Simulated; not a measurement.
# C: two normal modes frozen in

Aim: map the energy of C (P-3m1, No. 164; 4 atoms in the cell) over two coordinates, and find its wells, ridges and stiffness.

Computed with an electronic-structure code (DFT LDA, scalar-relativistic, plane waves, PAW, unless a step's input says otherwise).

### Step 1. The structure to begin with

The structure is trigonal, space group P-3m1 (No. 164). The conventional cell has a = 2.456 Å, b = 2.456 Å, c = 24.134 Å, α = 90.00°, β = 90.00°, γ = 120.00°. C (site symmetry 3m) has 3 C at 1.42 Å as nearest neighbours.

As a file:

```
CELL_PARAMETERS angstrom
2.45623 0.00000 0.00000
-1.22811 2.12716 0.00000
0.00000 0.00000 24.13396
ATOMIC_POSITIONS crystal
C 0.00000 0.00000 0.57047
C 0.00000 0.00000 0.42953
C 0.33333 0.66667 0.42952
C 0.66667 0.33333 0.57048
```

The structure comes from the Materials Project (structure only).

### Step 2. A first look at the start

input.yaml reads:

```yaml
crystal:
  lattice:
    - [2.456227506, 0.0, 0.0]
    - [-1.228113753, 2.1271554177, 0.0]
    - [0.0, 0.0, 24.1339601687]
  atoms:
    - { symbol: C, position: [0.0, 0.0, 0.57046877] }
    - { symbol: C, position: [0.0, 0.0, 0.42953123] }
    - { symbol: C, position: [0.33333333, 0.66666667, 0.42952456] }
    - { symbol: C, position: [0.66666667, 0.33333333, 0.57047544] }
basis:
  ecutwfc: 520.0
kpoints:
  mp_grid: { grid: [9, 9, 1] }
hamiltonian:
  xc: lda
  pseudopotentials: { kind: paw, paw: { folder: soft_1 } }
scf:
  occupations: { method: gaussian, width: 0.1 }
output:
  forces: true
  stress: true
  eigenvalues: true
```

Started as:

```bash
$ dft run input.yaml --threads 2 --pin off --max-ram 4096MiB --backend cpu --events-out ev --progress --plain --runs-dir out
```

The log of the run (excerpt; [...] marks lines left out):

```text
Warning: <dir> the record states the generating functional pbe (its physics header spells it `PBE`), which answers neither for hamiltonian.xc's functional nor for the lda family's — results may be inconsistent (PPs are generated against a specific XC)
Warning: RAYON_NUM_THREADS=2 ignored (pool sized by the plan → 2); use --threads N
[...]
Pseudopotentials: kind: paw
Pseudopotential: C, paw, valence charge 4, recommended cutoff 420 eV (normal), <dir>
Functional definition: SPW92
[...]
Crystal: 4 atoms, lattice volume = 126.095 Å³
Basis set: ecut = 520 eV, 3419 PW (Γ)
Bands: 12, of which v1, the nominal top of the filled ones, is band 8 counted from 1 (7 counted from 0)
Symmetry: 12 space group operations
Space group: P-3m1 (ITA 164), of the structure as read, at distance tolerance 5.0e-5 Å
k-points: 12 of 81
[...]
SCF converged after 7 iterations
Free energy (F): -971.884665 eV
[...]
E sigma→0 (E₀):  -971.883272 eV
Entropy (-TS):   -0.002786 eV (-0.697 meV/atom)
Fermi energy:    -1.382087 eV
[...]
--- Forces (eV/Å), atoms counted from 1 ---
  atom   1  C     -0.00000000     0.00000000    -0.03364936
  atom   2  C     -0.00000000    -0.00000000     0.03364936
  atom   3  C     -0.00000000     0.00000000     0.00104210
  atom   4  C     -0.00000000    -0.00000000    -0.00104210
[...]
--- Stress (GPa, compression-positive) ---
       -1.623702      -0.000000      -0.000000
       -0.000000      -1.623702      -0.000000
       -0.000000       0.000000      -0.148287
  P = ⅓ Tr σ = -1.1319 GPa (-11.319 kbar)
--- Band table (eV; the first three rows and the last of 12) ---
  k-point 0: bands = ["-20.8335", "-20.6898", "-9.5601", "-8.6118", "-4.3897", "-4.3897", "-4.3818", "-4.3818", "2.0864", "2.6149", "3.2120", "3.8755"]
[...]
```

Wall time 1.9 s (2 threads of Arm Neoverse N1, shared host); peak memory 0.33 GiB.

Read-out: pressure -1.1 GPa, largest force 0.03 eV/Å, gap on this mesh none (metal). The gap decides the next run's mesh: 21×21×2 points.

### Step 3. The relaxation

Changes to input.yaml since step 2:

```diff
@@ -13,3 +13,3 @@
 kpoints:
-  mp_grid: { grid: [9, 9, 1] }
+  mp_grid: { grid: [21, 21, 2] }
 hamiltonian:
@@ -23 +23,6 @@
   eigenvalues: true
+relax:
+  adjacent_minimum: "off"
+  f_tol: 0.005
+  max_steps: 80
+  cell: { stress_tol: 0.05 }
```

Started as:

```bash
$ dft run input.yaml --threads 2 --pin off --max-ram 4096MiB --backend cpu --events-out ev --progress --plain --runs-dir out
```

The log of the run:

```text
Warning: <dir> the record states the generating functional pbe (its physics header spells it `PBE`), which answers neither for hamiltonian.xc's functional nor for the lda family's — results may be inconsistent (PPs are generated against a specific XC)
Warning: RAYON_NUM_THREADS=2 ignored (pool sized by the plan → 2); use --threads N
Engine: dft, aarch64-unknown-linux-gnu
[... 3 set-up lines as earlier in the session ...]
  exchange = slater_x
  correlation = pw_c
Crystal: 4 atoms, lattice volume = 126.095 Å³
Basis set: ecut = 520 eV, 3419 PW (Γ)
Bands: 12, of which v1, the nominal top of the filled ones, is band 8 counted from 1 (7 counted from 0)
[... 2 set-up lines as earlier in the session ...]
k-points: 96 of 882
Non-local potential: C, projectors of the file, l = 0: 2, l = 1: 2, l = 2: 1
PAW form: soft (Blöchl's): semilocal exchange-correlation on the pseudo side does not see the compensation charge
PAW frozen core: C, regenerated for the run's functional, and the local potential with it (the file was generated under x = pbe(κ = 0.804, μ = 0.2195149727645171), c = pbe(β = 0.06672455060314922))
PAW one-centre angular grid: C, 110 points (default); XC on 64 Gauss nodes
Initial density: superposition of atomic densities (neutral atoms: chi_scale 0, normalization atom)
Initial wavefunctions: pseudopotential atomic-orbital guess
Functional: x = slater, c = lda
SCF iter   1: F=—  HF=-974.424658 eV  |F-HF|=—  |Δ(HF+E_count)|=         —  Δρ=6.95e-2  dr2=5.40e0  ethr=3.10e-3  ⟨swp⟩=7.2  Hψ=8488  notcnv=0
preconditioner: auto → LDOS  [metal: Δε(μ)=0.000 eV  Ē_g=16.361 eV  σ=0.100 eV  W_gap=0.00  n_scr=14 (ndim 8)  ℏωp=13.2 eV  f_vac=0.683  D(μ)=0.10/eV (n_scr^D=2)  β→1.0]
SCF iter   2: F=—  HF=-972.479193 eV  |F-HF|=—  |Δ(HF+E_count)|=    1.95e0  Δρ=2.90e-2  dr2=1.24e0  ethr=3.10e-3  ⟨swp⟩=4.2  Hψ=4315  notcnv=0
SCF iter   3: F=—  HF=-971.916388 eV  |F-HF|=—  |Δ(HF+E_count)|=   5.63e-1  Δρ=4.56e-3  dr2=3.73e-2  ethr=3.10e-3  ⟨swp⟩=3.2  Hψ=3353  notcnv=0
SCF iter   4: F=—  HF=-971.906040 eV  |F-HF|=—  |Δ(HF+E_count)|=   1.03e-2  Δρ=2.34e-3  dr2=9.08e-3  ethr=2.33e-4  ⟨swp⟩=2.6  Hψ=2864  notcnv=0
SCF iter   5: F=—  HF=-971.903713 eV  |F-HF|=—  |Δ(HF+E_count)|=   2.33e-3  Δρ=6.45e-4  dr2=6.35e-4  ethr=5.68e-5  ⟨swp⟩=2.5  Hψ=1843  notcnv=0
SCF iter   6: F=—  HF=-971.903562 eV  |F-HF|=—  |Δ(HF+E_count)|=   1.52e-4  Δρ=7.69e-5  dr2=1.28e-5  ethr=3.97e-6  ⟨swp⟩=2.4  Hψ=1833  notcnv=0
SCF iter   7: F=—  HF=-971.903559 eV  |F-HF|=—  |Δ(HF+E_count)|=   2.27e-6  Δρ=1.90e-5  dr2=3.71e-7  ethr=7.99e-8  ⟨swp⟩=2.2  Hψ=1789  notcnv=0
iter 8 did not close the SCF: its close was put off until two iterations running show no level that it waits for move by more than its bar (scf_convergence_deferred on its scf_iter line)
SCF iter   8: F=-971.903559 eV  HF=-971.903559 eV  |F-HF|=1.40e-9  |Δ(HF+E_count)|=   8.41e-8  Δρ=4.57e-6  dr2=1.55e-8  ethr=6.25e-10  ⟨swp⟩=9.4  Hψ=8284  notcnv=0
iter 9 did not close the SCF: its close was put off until two iterations running show no level that it waits for move by more than its bar (scf_convergence_deferred on its scf_iter line)
SCF iter   9: F=-971.903559 eV  HF=-971.903559 eV  |F-HF|=2.23e-10  |Δ(HF+E_count)|=   2.02e-9  Δρ=4.69e-7  dr2=3.61e-10  ethr=9.66e-11  ⟨swp⟩=2.8  Hψ=3958  notcnv=0
SCF iter  10: F=-971.903559 eV  HF=-971.903559 eV  |F-HF|=1.00e-11  |Δ(HF+E_count)|=  8.77e-11  Δρ=4.97e-8  dr2=4.07e-12  ethr=2.25e-12  ⟨swp⟩=1.0  Hψ=3410  notcnv=0
SCF 1 converged in 10 iterations: F = -971.903559 eV  dr2 = 4.07e-12
relax step   1: F+E_penalty+E_count = -971.90355928 eV  Δ(F+E_penalty+E_count) = +0.000e0 eV  max|allowed force component| = 1.526e-2 eV/Å  Δτ_max = 0.0000 Å  P = -1.146 GPa  Ω = 126.095 Å³  (10 SCF iters, dr2 threshold 1.00e-7 eV, accepted)
Crystal: 4 atoms, lattice volume = 124.974 Å³
Initial density: handed on by an earlier stage of this run
Initial wavefunctions: those handed on with the density
iter 1 solved again at ethr=2.42e-3 eV; its pass at ethr=3.10e-3 eV (dr2=3.87e-1 eV) is discarded
SCF iter   1: F=—  HF=-972.034376 eV  |F-HF|=—  |Δ(HF+E_count)|=         —  Δρ=1.91e-2  dr2=3.95e-1  ethr=2.42e-3  ⟨swp⟩=1.0  Hψ=9409  notcnv=0
preconditioner: auto → LDOS  [metal: Δε(μ)=0.000 eV  Ē_g=15.093 eV  σ=0.100 eV  W_gap=0.00  n_scr=14 (ndim 8)  ℏωp=13.3 eV  f_vac=0.711  D(μ)=0.10/eV (n_scr^D=2)  β→1.0]
SCF iter   2: F=—  HF=-972.153186 eV  |F-HF|=—  |Δ(HF+E_count)|=   1.19e-1  Δρ=1.31e-2  dr2=8.36e-1  ethr=2.42e-3  ⟨swp⟩=3.7  Hψ=3513  notcnv=0
SCF iter   3: F=—  HF=-971.908751 eV  |F-HF|=—  |Δ(HF+E_count)|=   2.44e-1  Δρ=1.43e-3  dr2=7.96e-3  ethr=2.42e-3  ⟨swp⟩=3.3  Hψ=2997  notcnv=0
SCF iter   4: F=—  HF=-971.907194 eV  |F-HF|=—  |Δ(HF+E_count)|=   1.56e-3  Δρ=2.87e-4  dr2=6.17e-5  ethr=4.97e-5  ⟨swp⟩=2.5  Hψ=2301  notcnv=0
SCF iter   5: F=—  HF=-971.907202 eV  |F-HF|=—  |Δ(HF+E_count)|=   7.22e-6  Δρ=7.28e-5  dr2=8.28e-6  ethr=3.86e-7  ⟨swp⟩=2.2  Hψ=1941  notcnv=0
SCF iter   6: F=—  HF=-971.907200 eV  |F-HF|=—  |Δ(HF+E_count)|=   1.99e-6  Δρ=2.47e-5  dr2=1.35e-6  ethr=5.17e-8  ⟨swp⟩=2.2  Hψ=1836  notcnv=0
SCF iter   7: F=-971.907199 eV  HF=-971.907199 eV  |F-HF|=5.59e-10  |Δ(HF+E_count)|=   3.31e-7  Δρ=2.10e-6  dr2=6.89e-9  ethr=2.50e-9  ⟨swp⟩=10.2  Hψ=7092  notcnv=0
SCF 2 converged in 7 iterations: F = -971.907199 eV  dr2 = 6.89e-9
relax step   2: F+E_penalty+E_count = -971.90719927 eV  Δ(F+E_penalty+E_count) = -3.640e-3 eV  max|allowed force component| = 2.934e-2 eV/Å  Δτ_max = 0.0998 Å  P = -0.334 GPa  Ω = 124.974 Å³  energy of the carried Pulay correction = +1.097e-5 eV  (7 SCF iters, dr2 threshold 4.00e-7 eV, accepted)
Crystal: 4 atoms, lattice volume = 125.024 Å³
iter 1 solved again at ethr=8.12e-4 eV; its pass at ethr=3.10e-3 eV (dr2=1.30e-1 eV) is discarded
SCF iter   1: F=—  HF=-971.952204 eV  |F-HF|=—  |Δ(HF+E_count)|=         —  Δρ=1.10e-2  dr2=1.31e-1  ethr=8.12e-4  ⟨swp⟩=1.0  Hψ=9080  notcnv=0
preconditioner: auto → LDOS  [metal: Δε(μ)=0.000 eV  Ē_g=14.924 eV  σ=0.100 eV  W_gap=0.00  n_scr=14 (ndim 8)  ℏωp=13.3 eV  f_vac=0.699  D(μ)=0.10/eV (n_scr^D=2)  β→1.0]
SCF iter   2: F=—  HF=-971.994725 eV  |F-HF|=—  |Δ(HF+E_count)|=   4.25e-2  Δρ=7.69e-3  dr2=2.90e-1  ethr=8.12e-4  ⟨swp⟩=4.3  Hψ=3420  notcnv=0
SCF iter   3: F=—  HF=-971.911354 eV  |F-HF|=—  |Δ(HF+E_count)|=   8.34e-2  Δρ=9.77e-4  dr2=4.45e-3  ethr=8.12e-4  ⟨swp⟩=3.1  Hψ=2493  notcnv=0
SCF iter   4: F=—  HF=-971.910413 eV  |F-HF|=—  |Δ(HF+E_count)|=   9.41e-4  Δρ=1.73e-4  dr2=2.76e-5  ethr=2.78e-5  ⟨swp⟩=2.3  Hψ=2092  notcnv=0
SCF iter   5: F=—  HF=-971.910413 eV  |F-HF|=—  |Δ(HF+E_count)|=   6.03e-7  Δρ=8.50e-5  dr2=9.21e-6  ethr=1.72e-7  ⟨swp⟩=2.5  Hψ=2102  notcnv=0
SCF iter   6: F=—  HF=-971.910411 eV  |F-HF|=—  |Δ(HF+E_count)|=   2.32e-6  Δρ=1.51e-5  dr2=8.84e-7  ethr=5.76e-8  ⟨swp⟩=2.3  Hψ=1859  notcnv=0
SCF iter   7: F=-971.910411 eV  HF=-971.910411 eV  |F-HF|=1.49e-9  |Δ(HF+E_count)|=   2.18e-7  Δρ=1.56e-6  dr2=2.57e-9  ethr=2.50e-9  ⟨swp⟩=9.6  Hψ=6803  notcnv=0
SCF 3 converged in 7 iterations: F = -971.910411 eV  dr2 = 2.57e-9
relax step   3: F+E_penalty+E_count = -971.91041075 eV  Δ(F+E_penalty+E_count) = -3.211e-3 eV  max|allowed force component| = 2.540e-3 eV/Å  Δτ_max = 0.0563 Å  P = -0.260 GPa  Ω = 125.024 Å³  energy of the carried Pulay correction = +1.049e-5 eV  (7 SCF iters, dr2 threshold 4.00e-7 eV, accepted)
Crystal: 4 atoms, lattice volume = 122.383 Å³
Basis set: ecut = 520 eV, 3347 PW (Γ)
iter 1 solved again at ethr=1.30e-4 eV; its pass at ethr=3.10e-3 eV (dr2=2.08e-2 eV) is discarded
SCF iter   1: F=—  HF=-971.893901 eV  |F-HF|=—  |Δ(HF+E_count)|=         —  Δρ=4.03e-3  dr2=2.13e-2  ethr=1.30e-4  ⟨swp⟩=1.1  Hψ=8783  notcnv=0
preconditioner: auto → LDOS  [metal: Δε(μ)=0.000 eV  Ē_g=15.248 eV  σ=0.100 eV  W_gap=0.00  n_scr=14 (ndim 8)  ℏωp=13.4 eV  f_vac=0.701  D(μ)=0.10/eV (n_scr^D=2)  β→1.0]
SCF iter   2: F=—  HF=-971.886586 eV  |F-HF|=—  |Δ(HF+E_count)|=   7.31e-3  Δρ=2.01e-3  dr2=6.09e-3  ethr=1.30e-4  ⟨swp⟩=2.2  Hψ=2464  notcnv=0
SCF iter   3: F=—  HF=-971.883953 eV  |F-HF|=—  |Δ(HF+E_count)|=   2.63e-3  Δρ=3.49e-4  dr2=3.46e-4  ethr=3.80e-5  ⟨swp⟩=2.1  Hψ=2279  notcnv=0
SCF iter   4: F=—  HF=-971.883852 eV  |F-HF|=—  |Δ(HF+E_count)|=   1.01e-4  Δρ=7.03e-5  dr2=3.57e-6  ethr=2.16e-6  ⟨swp⟩=2.2  Hψ=1906  notcnv=0
SCF iter   5: F=—  HF=-971.883855 eV  |F-HF|=—  |Δ(HF+E_count)|=   3.24e-6  Δρ=2.63e-5  dr2=8.25e-7  ethr=2.45e-9  ⟨swp⟩=9.9  Hψ=7434  notcnv=0
iter 6 did not close the SCF: its close was put off until two iterations running show no level that it waits for move by more than its bar (scf_convergence_deferred on its scf_iter line)
SCF iter   6: F=-971.883855 eV  HF=-971.883855 eV  |F-HF|=7.91e-9  |Δ(HF+E_count)|=   1.41e-7  Δρ=3.11e-6  dr2=5.36e-9  ethr=2.45e-9  ⟨swp⟩=6.5  Hψ=5888  notcnv=0
SCF iter   7: F=-971.883855 eV  HF=-971.883855 eV  |F-HF|=1.89e-11  |Δ(HF+E_count)|=   8.55e-9  Δρ=7.51e-7  dr2=2.19e-10  ethr=3.35e-11  ⟨swp⟩=1.4  Hψ=3842  notcnv=0
SCF 4 converged in 7 iterations: F = -971.883855 eV  dr2 = 2.19e-10
relax step   4: F+E_penalty+E_count = -971.88385474 eV  Δ(F+E_penalty+E_count) = +2.656e-2 eV  max|allowed force component| = 1.275e-2 eV/Å  Δτ_max = 0.0041 Å  P = +2.434 GPa  Ω = 122.383 Å³  energy of the carried Pulay correction = +3.674e-5 eV  (7 SCF iters, dr2 threshold 3.91e-7 eV, rejected (line search))
Crystal: 4 atoms, lattice volume = 124.769 Å³
Basis set: ecut = 520 eV, 3395 PW (Γ)
iter 1 solved again at ethr=1.07e-4 eV; its pass at ethr=3.10e-3 eV (dr2=1.72e-2 eV) is discarded
SCF iter   1: F=—  HF=-971.918962 eV  |F-HF|=—  |Δ(HF+E_count)|=         —  Δρ=3.58e-3  dr2=1.74e-2  ethr=1.07e-4  ⟨swp⟩=1.1  Hψ=8618  notcnv=0
preconditioner: auto → LDOS  [metal: Δε(μ)=0.000 eV  Ē_g=14.830 eV  σ=0.100 eV  W_gap=0.00  n_scr=14 (ndim 8)  ℏωp=13.3 eV  f_vac=0.704  D(μ)=0.10/eV (n_scr^D=2)  β→1.0]
SCF iter   2: F=—  HF=-971.912872 eV  |F-HF|=—  |Δ(HF+E_count)|=   6.09e-3  Δρ=1.78e-3  dr2=4.52e-3  ethr=1.07e-4  ⟨swp⟩=2.1  Hψ=2495  notcnv=0
SCF iter   3: F=—  HF=-971.910789 eV  |F-HF|=—  |Δ(HF+E_count)|=   2.08e-3  Δρ=2.79e-4  dr2=8.41e-5  ethr=2.83e-5  ⟨swp⟩=2.0  Hψ=2115  notcnv=0
SCF iter   4: F=—  HF=-971.910761 eV  |F-HF|=—  |Δ(HF+E_count)|=   2.74e-5  Δρ=7.37e-5  dr2=4.56e-6  ethr=5.25e-7  ⟨swp⟩=2.0  Hψ=2029  notcnv=0
SCF iter   5: F=—  HF=-971.910762 eV  |F-HF|=—  |Δ(HF+E_count)|=   5.34e-7  Δρ=1.12e-5  dr2=7.67e-8  ethr=2.85e-8  ⟨swp⟩=2.5  Hψ=1935  notcnv=0
SCF iter   6: F=—  HF=-971.910762 eV  |F-HF|=—  |Δ(HF+E_count)|=   3.94e-7  Δρ=1.37e-6  dr2=3.06e-9  ethr=4.80e-10  ⟨swp⟩=2.4  Hψ=1954  notcnv=0
SCF iter   7: F=—  HF=-971.910762 eV  |F-HF|=—  |Δ(HF+E_count)|=  3.87e-10  Δρ=4.78e-7  dr2=3.02e-10  ethr=1.91e-11  ⟨swp⟩=2.1  Hψ=1608  notcnv=0
SCF iter   8: F=-971.910762 eV  HF=-971.910762 eV  |F-HF|=7.73e-12  |Δ(HF+E_count)|=  5.00e-11  Δρ=1.03e-7  dr2=9.18e-12  ethr=1.00e-12  ⟨swp⟩=7.0  Hψ=5960  notcnv=0
SCF 5 converged in 8 iterations: F = -971.910762 eV  dr2 = 9.18e-12
relax step   5: F+E_penalty+E_count = -971.91076218 eV  Δ(F+E_penalty+E_count) = -3.514e-4 eV  max|allowed force component| = 5.969e-4 eV/Å  Δτ_max = 0.0027 Å  P = -0.005 GPa  Ω = 124.769 Å³  energy of the carried Pulay correction = +1.300e-5 eV  (8 SCF iters, accepted)
Initial wavefunctions: pseudopotential atomic-orbital guess (no wavefunctions were taken with the density)
iter 1 solved again at ethr=5.15e-7 eV; its pass at ethr=3.10e-3 eV (dr2=8.25e-5 eV) is discarded
SCF iter   1: F=—  HF=-971.910748 eV  |F-HF|=—  |Δ(HF+E_count)|=         —  Δρ=3.52e-6  dr2=1.64e-9  ethr=5.15e-7  ⟨swp⟩=3.5  Hψ=11884  notcnv=0
eigensolver tolerance schedule: the retry pair's looser diagonalisation over-reported the residual by 50289.59 of it (diagonalisation noise at an unbounded share of the residual, at the tolerance the schedule requests for it); recorded, not acted on — ethr = c·dr2/N_el stays at c = 1.0e-1
preconditioner: auto → LDOS  [metal: Δε(μ)=0.000 eV  Ē_g=14.953 eV  σ=0.100 eV  W_gap=0.00  n_scr=14 (ndim 8)  ℏωp=13.3 eV  f_vac=0.702  D(μ)=0.10/eV (n_scr^D=2)  β→1.0]
SCF iter   2: F=—  HF=-971.910749 eV  |F-HF|=—  |Δ(HF+E_count)|=   1.03e-6  Δρ=9.35e-7  dr2=1.51e-9  ethr=1.02e-11  ⟨swp⟩=4.3  Hψ=3143  notcnv=0
SCF iter   3: F=—  HF=-971.910749 eV  |F-HF|=—  |Δ(HF+E_count)|=  4.80e-10  Δρ=3.88e-7  dr2=2.14e-10  ethr=9.43e-12  ⟨swp⟩=2.6  Hψ=1853  notcnv=0
SCF iter   4: F=—  HF=-971.910749 eV  |F-HF|=—  |Δ(HF+E_count)|=  4.16e-11  Δρ=1.21e-7  dr2=5.60e-11  ethr=1.34e-12  ⟨swp⟩=2.5  Hψ=1854  notcnv=0
SCF iter   5: F=-971.910749 eV  HF=-971.910749 eV  |F-HF|=3.52e-12  |Δ(HF+E_count)|=  9.66e-12  Δρ=5.64e-8  dr2=8.70e-12  ethr=1.00e-12  ⟨swp⟩=7.8  Hψ=5177  notcnv=0
SCF 6 converged in 5 iterations: F = -971.910749 eV  dr2 = 8.70e-12
relax step   6: F+E_penalty+E_count = -971.91074856 eV  Δ(F+E_penalty+E_count) = +1.362e-5 eV  max|allowed force component| = 5.964e-4 eV/Å  Δτ_max = 0.0000 Å  P = -0.005 GPa  Ω = 124.769 Å³  stress off target by 8.07e-3 GPa  SCF on the basis re-selected at this cell (its energy is not comparable with the rows above)  (5 SCF iters)
basis re-selected at this cell: Δ(F+E_penalty+E_count) = +1.362e-5 eV, ΔP = +0.000 GPa vs the last step (what re-selecting the basis moved, of the pressure what is left beyond the Pulay correction that the steps carried, after the strain that the cell walked since its last selection, with what the two solves' SCF thresholds leave and, on support functions, any second-order correction that the steps lacked; it is no measure of the basis error at this ecutwfc). This SCF's stress stands 8.07e-3 GPa from its target on what of the cell is left free (relax.cell.stress_tol is 5.00e-2 GPa) and its largest allowed force component is 5.96e-4 eV/Å (relax.f_tol is 5.00e-3 eV/Å): within both
SCF converged after 5 iterations
Free energy (F): -971.910749 eV
Harris-Foulkes:  -971.910749 eV  (|F-HF|=3.52e-12)
Internal energy: -971.910237 eV  (E = F + TS)
E sigma→0 (E₀):  -971.910493 eV
Entropy (-TS):   -0.000512 eV (-0.128 meV/atom)
Fermi energy:    -1.328768 eV
--- Per-component energies (eV) ---
  E_band       = -167.513690
  E_kinetic    = 356.265429
  E_local      = -10794.133874  (includes V_loc(G=0)·N_el)
  E_nonlocal   = 98.550506
  E_hartree    = 5218.704255
  E_xc         = -186.379305
  E_vxc        = -230.493793  (∫ρ·V_xc dr)
  E_paw        = -370.878779  (= ΣΔE_a)
  E_vpaw       = -35.110323  (= ΣTr[D̂ρ^β])
  E_aug_tail   = -0.000005  (compensation charges beyond the density's cutoff)
  E_ewald      = 4705.710207
  E_core_change = 0.251330  (= ΣΔE_core)
  E_smearing   = -0.000512  (= −TS)
  E_closure    = -0.000000  (closes the sum)
  Σ components = -971.910749   (vs F -971.910749, Δ=0.00e0)
--- Forces (eV/Å), atoms counted from 1 ---
  atom   1  C      0.00000000    -0.00000000     0.00059639
  atom   2  C      0.00000000     0.00000000    -0.00059639
  atom   3  C     -0.00000000    -0.00000000    -0.00006810
  atom   4  C      0.00000000     0.00000000     0.00006810
  max |Σ_I F_I| component: 3.70e-17 eV/Å
--- Stress (GPa, compression-positive) ---
       -0.008071      -0.000000      -0.000000
       -0.000000      -0.008071      -0.000000
       -0.000000      -0.000000       0.002338
  P = ⅓ Tr σ = -0.0046 GPa (-0.046 kbar)
--- Band table (eV; the first three rows and the last of 96) ---
  k-point 0: bands = ["-20.9046", "-20.7311", "-9.6573", "-8.5889", "-4.3254", "-4.3254", "-4.3154", "-4.3154", "2.1374", "2.6449", "3.2370", "3.8928"]
  k-point 1: bands = ["-20.9046", "-20.7311", "-9.6573", "-8.5889", "-4.3254", "-4.3254", "-4.3154", "-4.3154", "2.1386", "2.6335", "3.3184", "3.6746"]
  k-point 2: bands = ["-20.8503", "-20.6774", "-9.5906", "-8.5245", "-4.5437", "-4.5306", "-4.4457", "-4.4334", "2.2097", "2.7188", "3.3127", "3.9680"]
  k-point 95: bands = ["-13.8266", "-13.7701", "-13.7701", "-13.7192", "-12.0896", "-12.0896", "-1.6861", "-1.3288", "-1.3288", "-0.9487", "9.0254", "9.0254"]
--- Relaxed structure (5 steps of the walk, 4 accepted, 1 SCFs on fresh bases) ---
  F+E_penalty+E_count = -971.91074856 eV   max|allowed force component| = 5.964e-4 eV/Å   (the final SCF, on the basis selected at the relaxed cell)
  cell:  # Å, volume = 124.7686 Å³
    - [2.4446025228588883, 2.51562367690592e-34, -1.057195915651076e-18]
    - [-1.2223012614294442, 2.1170878869513254, 5.285979578255389e-19]
    - [-1.0387606219835257e-17, 1.5448477764466532e-32, 24.10783798697241]
  atoms:
    - { symbol: C, position: [-1.231676021245665e-18, 1.336976380553733e-32, 0.5687751439906648] }
    - { symbol: C, position: [1.2316760212456658e-18, -1.1377880258888429e-32, 0.43122485600933524] }
    - { symbol: C, position: [0.33333333333333337, 0.6666666666666667, 0.431200220017107] }
    - { symbol: C, position: [0.6666666666666665, 0.33333333333333337, 0.5687997799828931] }
```

Run time: 79 s. Hardware: 2 threads of Arm Neoverse N1, shared host; peak memory 0.49 GiB.

Step by step:

```csv
step,energy from step 1 (eV/cell),largest force component (eV/Å),pressure (GPa),volume (Å³)
1,0.0000,0.0153,-1.15,126.09
2,-0.0036,0.0293,-0.33,124.97
3,-0.0069,0.0025,-0.26,125.02
4,0.0197,0.0128,2.43,122.38
5,-0.0072,0.0006,0.00,124.77
6,-0.0072,0.0006,0.00,124.77
```

Step 1 is the start. Step 6 repeats the geometry before it on a plane-wave basis chosen anew for that cell, so its energy need not be comparable with the rows above. Step 4 was tried and not accepted.

|  | before | after | change |
| --- | --- | --- | --- |
| a (Å) | 2.456 | 2.445 | -0.5 % |
| b (Å) | 2.456 | 2.445 | -0.5 % |
| c (Å) | 24.134 | 24.108 | -0.1 % |
| volume (Å³/atom) | 31.52 | 31.19 | -1.1 % |
| shortest distance (Å) | 1.418 | 1.411 | -0.5 % |
| space group (0.01 Å) | P-3m1 | P-3m1 | same |

The run keeps the 12 symmetry operations of the start, so it could not have lowered the symmetry.

[end of part 1 of 2]
